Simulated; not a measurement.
# MoNH+ (octet): inputs that go wrong

2 inputs are run for MoNH+ (octet) as typed; the log has to tell whether the result can be used and what must change.

Method: the settings change from run to run; program: unnamed code, Gaussian basis.

13 further runs of the same task are left out: 7 that didn't finish, 6 set aside as unsound or not needed. Runs told in other sessions of the task aren't counted.

### Step 1. The system

The geometry is a PBE0/def2-TZVP stationary point (not a proven minimum) of the parent state, kept for this charge and spin. No spin-orbit coupling is included. Elements past krypton take def2 core potentials.

3 atoms, charge 1, spin multiplicity 8.

Atoms are counted from 1 here; the program's logs count them from 0.

Bond lengths: Mo1–N2 1.919 Å, N2–H3 1.021 Å. Angles: Mo1–N2–H3 180.0°.

### Step 2. Try 1

in.yaml reads:

```yaml
crystal:
  periodic: [false, false, false]
  atoms:
    - {symbol: Mo, position_ang: [0.000000, 0.000000, 1.619500]}
    - {symbol: N, position_ang: [0.000000, 0.000000, -0.299200]}
    - {symbol: H, position_ang: [0.000000, 0.000000, -1.320300]}
basis:
  gaussian: {orbitals: def2-SVP}
total_charge: 1
magnetization: {spin_polarized: false, initial_magnetization: 7}
correlation: {method: sc_nevpt2, electrons: all, diis_vectors: 2}
output: {forces: true}
```

Run with:

```
dft run in.yaml --threads 1 --pin off --events-out ev --progress --plain --max-ram 2393MiB
```

The program printed:

```text
Error: "diis_vectors" apply only to coupled cluster; leave them out
```

Run time: 0.03 s. Hardware: 1 thread of Arm Neoverse V2, shared host.

Diagnosis: The run was refused. It says: «"diis_vectors" apply only to coupled cluster».

### Step 3. Try 2

in.yaml reads:

```yaml
crystal:
  periodic: [false, false, false]
  atoms:
    - {symbol: Mo, position_ang: [0.000000, 0.000000, 1.619500]}
    - {symbol: N, position_ang: [0.000000, 0.000000, -0.299200]}
    - {symbol: H, position_ang: [0.000000, 0.000000, -1.320300]}
basis:
  gaussian: {orbitals: def2-SVP}
total_charge: 1
magnetization: {spin_polarized: false, initial_magnetization: 7}
correlation: {method: sc_nevpt2, electrons: outside_noble_gas, active_space: {window: {electrons: 7, orbitals: 1}}}
accuracy: high
scf: {omitted_lower_state_checks: [cluster_reference]}
```

The command is unchanged.

The program printed:

```text
Functional definition: HF
  name "HF"
  cite "Fock, Z. Phys. 61, 126 (1930) doi:10.1007/BF01340294"
  parent pbe
  exchange = exact_x
  correlation = 0
these checks for a lower state are left out or cut short: cluster_reference
997 factors; integrals over basis functions are off by at most 3.2e-9 eV
mean field evaluation 1: about -3323.6759 eV, gradient 2.0e1 eV
mean field evaluation 2: about -3323.8353 eV, gradient 2.0e1 eV
mean field evaluation 4: about -3324.9143 eV, gradient 3.1e0 eV
mean field evaluation 8: about -3324.9573 eV, gradient 4.0e-1 eV
mean field evaluation 16: about -3324.9608 eV, gradient 3.3e-6 eV
mean field -3324.96080087 eV, -122.1900556925 hartree, gradient 1.7e-8 eV, S^2 15.750000; 0 other end points of the search recorded, 0 dependent functions left out
reference -3324.96080087 eV, -122.1900556925 hartree; 14, 7 occupied and 36, 43 virtual orbitals, 997 factors
Error: 7 electrons in 1 orbitals form no window around the highest filled level of the reference
```

Wall time 0.75 s (1 thread of Arm Neoverse V2, shared host).

What is wrong: The run stopped with an error. The active window can't be built from these electrons and orbitals. Fix: choose counts that fit the spin, the electrons and the basis.

### Step 4. Summary

| try | level | ended | cause | time |
| --- | --- | --- | --- | --- |
| 1 | 'sc_nevpt2'/def2-SVP | refused | "diis_vectors" apply only to coupled cluster | 0.03 s |
| 2 | NEVPT2(7,1)/def2-SVP | stopped by an error | the active window can't be built from these electrons and orbitals | 0.75 s |

1 refused, 1 stopped by an error.
